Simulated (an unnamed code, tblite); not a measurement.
**Trans-Fe(MeOH)2(hfac)2 (C₁₂H₁₀F₁₂FeO₆): which spin state is lowest**

Is the quintet the ground state of trans-Fe(MeOH)2(hfac)2 (C₁₂H₁₀F₁₂FeO₆)? Other spin states are computed and compared level by level.

Method: as each input shows; program: unnamed code, Gaussian basis.

Levels to be run: singlet, relaxed (GFN1-xTB, GFN2-xTB, PBE0-D4/def2-SVP, PBE-D4/def2-SVP, r2SCAN-D4/def2-SVP, BLYP-D4/def2-SVP, B3LYP-D4/def2-SVP, r2SCAN0-D4/def2-SVP, LC-ωPBE(0.10)/def2-SVP, LC-ωPBE(0.15)/def2-SVP, LC-ωPBE(0.20)/def2-SVP, LC-ωPBE(0.30)/def2-SVP, HF/STO-3G, MP2/def2-SVP, RPA/def2-SVP); triplet, relaxed (GFN1-xTB, GFN2-xTB, PBE0-D4/def2-SVP, PBE-D4/def2-SVP, r2SCAN-D4/def2-SVP, BLYP-D4/def2-SVP, B3LYP-D4/def2-SVP, r2SCAN0-D4/def2-SVP, LC-ωPBE(0.10)/def2-SVP, LC-ωPBE(0.15)/def2-SVP, LC-ωPBE(0.20)/def2-SVP, LC-ωPBE(0.30)/def2-SVP, HF/STO-3G, MP2/def2-SVP, RPA/def2-SVP); the quintet's energies come from earlier runs.

1 further run of the same task is left out (it didn't finish).

### Step 1. The relaxed structure

The quintet was relaxed beforehand with PBE-D4/def2-SVP.

41 atoms, charge 0, spin multiplicity 5.

Atoms are counted from 1 here; the program's logs count them from 0.

Bond lengths: Fe1–O2 2.170 Å, Fe1–O8 2.200 Å, Fe1–O14 2.000 Å, Fe1–O26 1.998 Å, Fe1–O28 2.036 Å, Fe1–O40 2.033 Å, O2–C3 1.434 Å, O2–H4 0.977 Å, C3–H5 1.110 Å, C3–H6 1.105 Å, C3–H7 1.111 Å, O8–C9 1.433 Å, O8–H10 0.978 Å, C9–H11 1.110 Å, C9–H12 1.105 Å, C9–H13 1.111 Å, O14–C15 1.274 Å, C15–C16 1.538 Å and more. Angles: O2–Fe1–O8 175.3°, O2–Fe1–O14 88.3°, O2–Fe1–O26 97.2°, O2–Fe1–O28 85.3°, O2–Fe1–O40 93.6°, O8–Fe1–O14 94.7°, O8–Fe1–O26 86.6°, O8–Fe1–O28 91.6°, O8–Fe1–O40 82.6°, O14–Fe1–O26 89.1°, O14–Fe1–O28 173.4°, O14–Fe1–O40 92.1°, O26–Fe1–O28 93.3°, O26–Fe1–O40 169.2°, O28–Fe1–O40 86.7°, Fe1–O2–C3 117.8°, Fe1–O2–H4 107.3°, C3–O2–H4 110.1° and more.

Formally the metal is d6. No spin-orbit coupling is included.

### Step 2. Relaxing the singlet

Input file in.yaml:

```yaml
crystal:
  periodic: [false, false, false]
  atoms:
    - {symbol: Fe, position_ang: [0.065259, 0.036776, 0.336491]}
    - {symbol: O, position_ang: [0.182937, 0.113477, 2.502201]}
    - {symbol: C, position_ang: [0.989560, -0.870611, 3.164429]}
    - {symbol: H, position_ang: [-0.731422, 0.084457, 2.844396]}
    - {symbol: H, position_ang: [1.026309, -0.677227, 4.256798]}
    - {symbol: H, position_ang: [2.007222, -0.778153, 2.743280]}
    - {symbol: H, position_ang: [0.620809, -1.900256, 2.970421]}
    - {symbol: O, position_ang: [-0.170660, -0.179218, -1.840570]}
    - {symbol: C, position_ang: [-1.138721, 0.582451, -2.571976]}
    - {symbol: H, position_ang: [-0.141125, -1.100746, -2.165393]}
    - {symbol: H, position_ang: [-0.939642, 0.527836, -3.662641]}
    - {symbol: H, position_ang: [-1.032109, 1.631071, -2.238760]}
    - {symbol: H, position_ang: [-2.177365, 0.248301, -2.363831]}
    - {symbol: O, position_ang: [2.064695, -0.002838, 0.287815]}
    - {symbol: C, position_ang: [2.856054, 0.986627, 0.158708]}
    - {symbol: C, position_ang: [4.336594, 0.616656, 0.349882]}
    - {symbol: F, position_ang: [4.706548, -0.341471, -0.521450]}
    - {symbol: F, position_ang: [4.523299, 0.131868, 1.602411]}
    - {symbol: F, position_ang: [5.163476, 1.672197, 0.188932]}
    - {symbol: C, position_ang: [2.505394, 2.323450, -0.110338]}
    - {symbol: C, position_ang: [1.159181, 2.728901, -0.185599]}
    - {symbol: C, position_ang: [0.827640, 4.187088, -0.545151]}
    - {symbol: F, position_ang: [0.088207, 4.217399, -1.681471]}
    - {symbol: F, position_ang: [1.932272, 4.936980, -0.751864]}
    - {symbol: F, position_ang: [0.104386, 4.767748, 0.432689]}
    - {symbol: O, position_ang: [0.128709, 2.007485, 0.013996]}
    - {symbol: H, position_ang: [3.297173, 3.067134, -0.250134]}
    - {symbol: O, position_ang: [-1.951813, 0.028178, 0.613164]}
    - {symbol: C, position_ang: [-2.755286, -0.906035, 0.286108]}
    - {symbol: C, position_ang: [-4.227442, -0.469275, 0.193018]}
    - {symbol: F, position_ang: [-4.394641, 0.348771, -0.876812]}
    - {symbol: F, position_ang: [-4.595992, 0.211738, 1.293461]}
    - {symbol: F, position_ang: [-5.069574, -1.515343, 0.043375]}
    - {symbol: C, position_ang: [-2.413556, -2.222056, -0.079652]}
    - {symbol: C, position_ang: [-1.068842, -2.643864, -0.114996]}
    - {symbol: C, position_ang: [-0.724206, -3.946326, -0.850820]}
    - {symbol: F, position_ang: [0.220335, -4.652673, -0.215270]}
    - {symbol: F, position_ang: [-0.228957, -3.604782, -2.082538]}
    - {symbol: F, position_ang: [-1.792688, -4.743275, -1.053193]}
    - {symbol: O, position_ang: [-0.050784, -1.991898, 0.286213]}
    - {symbol: H, position_ang: [-3.201264, -2.910548, -0.405337]}
basis:
  gaussian: {orbitals: def2-SVP, fitting: {mean_field: def2-universal-jkfit}}
hamiltonian: {xc: pbe, dispersion: d4}
scf: {lower_state_search: "off"}
output: {orbitals: {seedname: orbitals}}
relax: {f_tol: 0.03, max_steps: 70}
```

Started as:

```console
$ dft run in.yaml --threads 2 --pin off --events-out ev --progress --plain --max-ram 32768MiB --backend cuda --devices 0, --max-vram 18GiB
```

Output:

```text
Functional definition: PBE
  name "PBE"
  cite "Perdew, Burke & Ernzerhof, Phys. Rev. Lett. 77, 3865 (1996) doi:10.1103/PhysRevLett.77.3865"
  parent pbe
  parameter kappa = 0.804
  parameter beta = 0.06672455060314922
  exchange = pbe_x(kappa = kappa, mu = beta*pi^2/3)
  correlation = pbe_c(beta = beta)
these checks for a lower state are left out or cut short: stability, starts, cluster_reference, orbital_swaps, neighbouring_geometries, increment
2730 factors; integrals over basis functions are off by at most 2.4e-1 eV
mean field evaluation 1: about -91741.5696 eV, gradient 1.2e2 eV
mean field evaluation 2: about -91375.7729 eV, gradient 3.7e2 eV
mean field evaluation 4: about -91607.0570 eV, gradient 2.8e2 eV
mean field evaluation 8: about -91769.5680 eV, gradient 1.0e-2 eV
mean field -91769.56795604 eV, -3372.4694187370 hartree, gradient 1.9e-6 eV, S^2 0.000000; 0 other end points of the search recorded, 0 dependent functions left out
the calculation of the forces begins
reference -91769.56802075 eV, -3372.4694211153 hartree; 132, 132 occupied and 369, 369 virtual orbitals, 2730 factors
relax step   1: F+E_penalty+E_count = -91771.07766104 eV  Δ(F+E_penalty+E_count) = +0.000e0 eV  max|allowed force component| = 8.611e-1 eV/Å  Δτ_max = 0.0000 Å  (41 SCF iters, accepted)
these checks for a lower state are left out or cut short: stability, starts, cluster_reference, orbital_swaps, neighbouring_geometries, increment
2730 factors; integrals over basis functions are off by at most 2.4e-1 eV
mean field evaluation 16: about -91770.0216 eV, gradient 1.7e-2 eV
mean field -91770.02155224 eV, -3372.4860880899 hartree, gradient 2.6e-6 eV, S^2 0.000000; 0 other end points of the search recorded, 0 dependent functions left out
the calculation of the forces begins
reference -91770.02161695 eV, -3372.4860904681 hartree; 132, 132 occupied and 369, 369 virtual orbitals, 2730 factors
relax step   2: F+E_penalty+E_count = -91771.58542548 eV  Δ(F+E_penalty+E_count) = -5.078e-1 eV  max|allowed force component| = 7.031e-1 eV/Å  Δτ_max = 0.1946 Å  (31 SCF iters, accepted)
these checks for a lower state are left out or cut short: stability, starts, cluster_reference, orbital_swaps, neighbouring_geometries, increment
2730 factors; integrals over basis functions are off by at most 2.4e-1 eV
mean field -91770.14261890 eV, -3372.4905372079 hartree, gradient 2.3e-6 eV, S^2 0.000000; 0 other end points of the search recorded, 0 dependent functions left out
the calculation of the forces begins
reference -91770.14268367 eV, -3372.4905395881 hartree; 132, 132 occupied and 369, 369 virtual orbitals, 2730 factors
relax step   3: F+E_penalty+E_count = -91771.74999083 eV  Δ(F+E_penalty+E_count) = -1.646e-1 eV  max|allowed force component| = 2.919e-1 eV/Å  Δτ_max = 0.1716 Å  (31 SCF iters, accepted)
[... from here on, the SCF cycles and remarks between the steps are left out ...]
relax step   4: F+E_penalty+E_count = -91771.77854929 eV  Δ(F+E_penalty+E_count) = -2.856e-2 eV  max|allowed force component| = 1.285e-1 eV/Å  Δτ_max = 0.0577 Å  (25 SCF iters, accepted)
relax step   5: F+E_penalty+E_count = -91771.72759559 eV  Δ(F+E_penalty+E_count) = +5.095e-2 eV  max|allowed force component| = 8.225e-1 eV/Å  Δτ_max = 0.2000 Å  (30 SCF iters, rejected (line search))
relax step   6: F+E_penalty+E_count = -91771.79702773 eV  Δ(F+E_penalty+E_count) = -1.848e-2 eV  max|allowed force component| = 9.136e-2 eV/Å  Δτ_max = 0.0971 Å  (25 SCF iters, accepted)
relax step   7: F+E_penalty+E_count = -91771.80778822 eV  Δ(F+E_penalty+E_count) = -1.076e-2 eV  max|allowed force component| = 7.535e-2 eV/Å  Δτ_max = 0.0973 Å  (24 SCF iters, accepted)
relax step   8: F+E_penalty+E_count = -91771.81949181 eV  Δ(F+E_penalty+E_count) = -1.170e-2 eV  max|allowed force component| = 1.266e-1 eV/Å  Δτ_max = 0.1472 Å  (24 SCF iters, accepted)
relax step   9: F+E_penalty+E_count = -91771.82961752 eV  Δ(F+E_penalty+E_count) = -1.013e-2 eV  max|allowed force component| = 1.920e-1 eV/Å  Δτ_max = 0.1953 Å  (24 SCF iters, accepted)
relax step  10: F+E_penalty+E_count = -91771.83495941 eV  Δ(F+E_penalty+E_count) = -5.342e-3 eV  max|allowed force component| = 2.873e-1 eV/Å  Δτ_max = 0.1592 Å  (24 SCF iters, accepted)
relax step  11: F+E_penalty+E_count = -91771.84093822 eV  Δ(F+E_penalty+E_count) = -5.979e-3 eV  max|allowed force component| = 2.246e-1 eV/Å  Δτ_max = 0.0633 Å  (23 SCF iters, accepted)
relax step  12: F+E_penalty+E_count = -91771.84989110 eV  Δ(F+E_penalty+E_count) = -8.953e-3 eV  max|allowed force component| = 1.353e-1 eV/Å  Δτ_max = 0.1813 Å  (24 SCF iters, accepted)
relax step  13: F+E_penalty+E_count = -91771.85262534 eV  Δ(F+E_penalty+E_count) = -2.734e-3 eV  max|allowed force component| = 2.016e-1 eV/Å  Δτ_max = 0.1885 Å  (24 SCF iters, accepted)
relax step  14: F+E_penalty+E_count = -91771.85502544 eV  Δ(F+E_penalty+E_count) = -2.400e-3 eV  max|allowed force component| = 1.307e-1 eV/Å  Δτ_max = 0.0203 Å  (25 SCF iters, accepted)
relax step  15: F+E_penalty+E_count = -91771.85730882 eV  Δ(F+E_penalty+E_count) = -2.283e-3 eV  max|allowed force component| = 1.880e-2 eV/Å  Δτ_max = 0.0649 Å  (24 SCF iters, accepted)
relax step  16: F+E_penalty+E_count = -91771.85812986 eV  Δ(F+E_penalty+E_count) = -8.210e-4 eV  max|allowed force component| = 9.541e-2 eV/Å  Δτ_max = 0.0901 Å  (25 SCF iters, accepted)
relax step  17: F+E_penalty+E_count = -91771.85861944 eV  Δ(F+E_penalty+E_count) = -4.896e-4 eV  max|allowed force component| = 6.080e-2 eV/Å  Δτ_max = 0.0232 Å  (25 SCF iters, accepted)
these checks for a lower state are left out or cut short: stability, starts, cluster_reference, orbital_swaps, neighbouring_geometries, increment
2730 factors; integrals over basis functions are off by at most 2.3e-1 eV
mean field evaluation 128: about -91770.2599 eV, gradient 2.1e0 eV
mean field -91770.27587564 eV, -3372.4954343026 hartree, gradient 1.8e-6 eV, S^2 0.000000; 0 other end points of the search recorded, 0 dependent functions left out
the calculation of the forces begins
reference -91770.27594113 eV, -3372.4954367092 hartree; 132, 132 occupied and 369, 369 virtual orbitals, 2730 factors
relax step  18: F+E_penalty+E_count = -91771.85900688 eV  Δ(F+E_penalty+E_count) = -3.874e-4 eV  max|allowed force component| = 8.074e-3 eV/Å  Δτ_max = 0.0307 Å  (25 SCF iters, accepted)
Total energy: -91771.85907237 eV, -3372.5536157093 hartree
Atom 0 at     0.043385     0.042208    -0.002360 Å, force     0.007045    -0.000508    -0.003104 eV/Å
Atom 1 at     0.123776     0.021606     1.998435 Å, force     0.004467    -0.000502     0.005317 eV/Å
Atom 2 at     0.860967    -1.011494     2.679077 Å, force    -0.004966     0.003760    -0.002985 eV/Å
Atom 3 at    -0.796067     0.058624     2.327819 Å, force    -0.000138    -0.001083    -0.002159 eV/Å
Atom 4 at     0.842069    -0.816653     3.770341 Å, force     0.000391    -0.000256    -0.000346 eV/Å
Atom 5 at     1.899299    -0.951266     2.308720 Å, force     0.000389    -0.000941    -0.000896 eV/Å
Atom 6 at     0.462932    -2.022114     2.456583 Å, force     0.000599    -0.000728     0.000666 eV/Å
Atom 7 at     0.027665     0.122886    -2.003685 Å, force    -0.003049     0.001966     0.003561 eV/Å
Atom 8 at    -0.970569     0.907714    -2.682924 Å, force     0.003761    -0.001844     0.001792 eV/Å
Atom 9 at     0.019110    -0.798488    -2.330889 Å, force    -0.000800     0.000994     0.000421 eV/Å
Atom 10 at    -0.778156     0.879967    -3.774411 Å, force    -0.000655     0.000515    -0.000806 eV/Å
Atom 11 at    -0.861038     1.942033    -2.312353 Å, force    -0.001365    -0.001488    -0.000154 eV/Å
Atom 12 at    -1.998513     0.557526    -2.459213 Å, force     0.000044     0.000836    -0.000650 eV/Å
Atom 13 at     1.941360    -0.093086    -0.047511 Å, force    -0.002931     0.000139    -0.001520 eV/Å
Atom 14 at     2.730521     0.907636    -0.006784 Å, force     0.000365    -0.001482     0.003137 eV/Å
Atom 15 at     4.206277     0.496030     0.078592 Å, force    -0.001400     0.000022     0.003686 eV/Å
Atom 16 at     4.544144    -0.309479    -0.946736 Å, force     0.000926     0.000807     0.000423 eV/Å
Atom 17 at     4.422237    -0.189660     1.230014 Å, force    -0.000050     0.001166    -0.003724 eV/Å
Atom 18 at     5.041936     1.556678     0.070856 Å, force     0.000347    -0.000614    -0.000514 eV/Å
Atom 19 at     2.386415     2.270742     0.000933 Å, force    -0.000043     0.001026    -0.000238 eV/Å
Atom 20 at     1.042053     2.682360     0.005913 Å, force     0.003794     0.005602    -0.004649 eV/Å
Atom 21 at     0.705136     4.177089    -0.077987 Å, force     0.000661    -0.003214    -0.000827 eV/Å
Atom 22 at     0.033852     4.429037    -1.230386 Å, force    -0.000759     0.000009     0.001503 eV/Å
Atom 23 at     1.806306     4.958486    -0.066336 Å, force     0.001537     0.001109    -0.000171 eV/Å
Atom 24 at    -0.084598     4.553268     0.946291 Å, force    -0.001208     0.000886     0.000417 eV/Å
Atom 25 at     0.003079     1.944239     0.042845 Å, force    -0.003041    -0.003341     0.001788 eV/Å
Atom 26 at     3.179648     3.025453     0.002674 Å, force    -0.001125    -0.001194    -0.000171 eV/Å
Atom 27 at    -1.850613     0.166794     0.122908 Å, force    -0.000066    -0.001232     0.002285 eV/Å
Atom 28 at    -2.650264    -0.832837     0.082867 Å, force    -0.002682     0.001407    -0.004363 eV/Å
Atom 29 at    -4.125956    -0.421305     0.078049 Å, force    -0.002189    -0.000686     0.005000 eV/Å
Atom 30 at    -4.415662     0.234934    -1.073821 Å, force     0.000841    -0.000263    -0.001076 eV/Å
Atom 31 at    -4.399134     0.409773     1.103085 Å, force    -0.000230     0.001471    -0.001460 eV/Å
Atom 32 at    -4.957978    -1.481658     0.165149 Å, force     0.000534    -0.000698    -0.001044 eV/Å
Atom 33 at    -2.305977    -2.194358     0.004054 Å, force    -0.002003    -0.000903     0.002297 eV/Å
Atom 34 at    -0.963517    -2.605529    -0.079615 Å, force     0.001247     0.000002     0.000896 eV/Å
Atom 35 at    -0.624583    -4.099552    -0.074886 Å, force     0.008074    -0.002163     0.001962 eV/Å
Atom 36 at     0.039207    -4.416111     1.065627 Å, force    -0.005303     0.001631    -0.006455 eV/Å
Atom 37 at     0.172477    -4.417249    -1.114514 Å, force    -0.004081     0.000738     0.006827 eV/Å
Atom 38 at    -1.725640    -4.879071    -0.137283 Å, force     0.000311    -0.000301    -0.002599 eV/Å
Atom 39 at     0.073840    -1.855844    -0.126916 Å, force     0.000197    -0.001772    -0.001641 eV/Å
Atom 40 at    -3.099456    -2.949333     0.007771 Å, force     0.002552     0.001126    -0.000426 eV/Å
Dipole moment:    -0.244616    -0.232080     0.001352 e Å
Checks for a lower state left out: stability, starts, cluster_reference, orbital_swaps, neighbouring_geometries, increment
```

Run time: 1.8 min. Hardware: 1 × H100 (card shared with other runs) with 2 threads of AMD EPYC 7R13, shared host; peak host memory 1.1 GiB.

The steps of the relaxation: (the energy doesn't fall at every step)

```
step  energy from step 1 (eV)  largest force component (eV/Å)
   1                   0.0000                          0.8611
   2                  -0.5078                          0.7030
   3                  -0.6723                          0.2919
   4                  -0.7009                          0.1285
   5                  -0.6499                          0.8225
   6                  -0.7194                          0.0914
   7                  -0.7301                          0.0754
   8                  -0.7418                          0.1266
   9                  -0.7520                          0.1920
  10                  -0.7573                          0.2873
  11                  -0.7633                          0.2246
  12                  -0.7722                          0.1353
  13                  -0.7750                          0.2016
  14                  -0.7774                          0.1307
  15                  -0.7796                          0.0188
  16                  -0.7805                          0.0954
  17                  -0.7810                          0.0608
  18                  -0.7813                          0.0081
```

The force was under the threshold of 0.03 eV/Å already at step 15, but the program went on to step 18.

Close pairs (by a distance rule), those that changed most:

```
   bond  before (Å)  after (Å)  change (Å)
 Fe1–O8       2.200      2.003      -0.197
 Fe1–O2       2.170      2.003      -0.168
Fe1–O28       2.036      1.902      -0.134
Fe1–O40       2.033      1.902      -0.130
Fe1–O14       2.000      1.903      -0.097
Fe1–O26       1.998      1.903      -0.095
C36–F38       1.371      1.348      -0.023
C36–F37       1.340      1.357      +0.017
```

### Step 3. Singlet, first pass, PBE-D4/def2-SVP

start.molden holds the orbitals of an earlier run on this state, given as this run's starting guess.

Input file in.yaml:

```yaml
crystal:
  periodic: [false, false, false]
  atoms:
    - {symbol: Fe, position_ang: [0.043385, 0.042208, -0.002360]}
    - {symbol: O, position_ang: [0.123776, 0.021606, 1.998435]}
    - {symbol: C, position_ang: [0.860967, -1.011494, 2.679077]}
    - {symbol: H, position_ang: [-0.796067, 0.058624, 2.327819]}
    - {symbol: H, position_ang: [0.842069, -0.816653, 3.770341]}
    - {symbol: H, position_ang: [1.899299, -0.951266, 2.308720]}
    - {symbol: H, position_ang: [0.462932, -2.022114, 2.456583]}
    - {symbol: O, position_ang: [0.027665, 0.122886, -2.003685]}
    - {symbol: C, position_ang: [-0.970569, 0.907714, -2.682924]}
    - {symbol: H, position_ang: [0.019110, -0.798488, -2.330889]}
    - {symbol: H, position_ang: [-0.778156, 0.879967, -3.774411]}
    - {symbol: H, position_ang: [-0.861038, 1.942033, -2.312353]}
    - {symbol: H, position_ang: [-1.998513, 0.557526, -2.459213]}
    - {symbol: O, position_ang: [1.941360, -0.093086, -0.047511]}
    - {symbol: C, position_ang: [2.730521, 0.907636, -0.006784]}
    - {symbol: C, position_ang: [4.206277, 0.496030, 0.078592]}
    - {symbol: F, position_ang: [4.544144, -0.309479, -0.946736]}
    - {symbol: F, position_ang: [4.422237, -0.189660, 1.230014]}
    - {symbol: F, position_ang: [5.041936, 1.556678, 0.070856]}
    - {symbol: C, position_ang: [2.386415, 2.270742, 0.000933]}
    - {symbol: C, position_ang: [1.042053, 2.682360, 0.005913]}
    - {symbol: C, position_ang: [0.705136, 4.177089, -0.077987]}
    - {symbol: F, position_ang: [0.033852, 4.429037, -1.230386]}
    - {symbol: F, position_ang: [1.806306, 4.958486, -0.066336]}
    - {symbol: F, position_ang: [-0.084598, 4.553268, 0.946291]}
    - {symbol: O, position_ang: [0.003079, 1.944239, 0.042845]}
    - {symbol: H, position_ang: [3.179648, 3.025453, 0.002674]}
    - {symbol: O, position_ang: [-1.850613, 0.166794, 0.122908]}
    - {symbol: C, position_ang: [-2.650264, -0.832837, 0.082867]}
    - {symbol: C, position_ang: [-4.125956, -0.421305, 0.078049]}
    - {symbol: F, position_ang: [-4.415662, 0.234934, -1.073821]}
    - {symbol: F, position_ang: [-4.399134, 0.409773, 1.103085]}
    - {symbol: F, position_ang: [-4.957978, -1.481658, 0.165149]}
    - {symbol: C, position_ang: [-2.305977, -2.194358, 0.004054]}
    - {symbol: C, position_ang: [-0.963517, -2.605529, -0.079615]}
    - {symbol: C, position_ang: [-0.624583, -4.099552, -0.074886]}
    - {symbol: F, position_ang: [0.039207, -4.416111, 1.065627]}
    - {symbol: F, position_ang: [0.172477, -4.417249, -1.114514]}
    - {symbol: F, position_ang: [-1.725640, -4.879071, -0.137283]}
    - {symbol: O, position_ang: [0.073840, -1.855844, -0.126916]}
    - {symbol: H, position_ang: [-3.099456, -2.949333, 0.007771]}
basis:
  gaussian: {orbitals: def2-SVP, fitting: {mean_field: def2-universal-jkfit}, initial_orbitals: start.molden}
hamiltonian: {xc: pbe, dispersion: d4}
output: {orbitals: {seedname: orbitals}}
```

Same command.

Output (excerpt; [...] marks lines left out):

```text
Functional definition: PBE
  name "PBE"
  cite "Perdew, Burke & Ernzerhof, Phys. Rev. Lett. 77, 3865 (1996) doi:10.1103/PhysRevLett.77.3865"
  parent pbe
[...]
2730 factors; integrals over basis functions are off by at most 2.3e-1 eV
[...]
mean field -91770.27594814 eV, -3372.4954369668 hartree, gradient 1.9e-5 eV, S^2 0.000000; 5 other end points of the search recorded, 0 dependent functions left out
reference -91770.27601367 eV, -3372.4954393753 hartree; 132, 132 occupied and 369, 369 virtual orbitals, 2730 factors
Total energy: -91771.85914499 eV, -3372.5536183780 hartree
```

Run time: 9.5 s. Hardware: 1 × H100 (card shared with other runs) with 2 threads of AMD EPYC 7R13, shared host; peak host memory 1 GiB.

HOMO -4.12 eV, LUMO -3.24 eV.

### Step 4. Singlet, GFN1-xTB

Tight binding, by tblite at 300 K electronic temperature and without a spin-polarisation term:

```python
tblite.interface.Calculator('GFN1-xTB', numbers, positions, charge=0, uhf=0).singlepoint()
```

Energy -3367.0122 eV, HOMO -11.58 eV, LUMO -10.02 eV.

### Step 5. Singlet, GFN2-xTB

Tight binding, by tblite at 300 K electronic temperature and without a spin-polarisation term:

```python
tblite.interface.Calculator('GFN2-xTB', numbers, positions, charge=0, uhf=0).singlepoint()
```

Energy -3136.1158 eV, HOMO -10.02 eV, LUMO -9.20 eV.

[end of part 1 of 4]
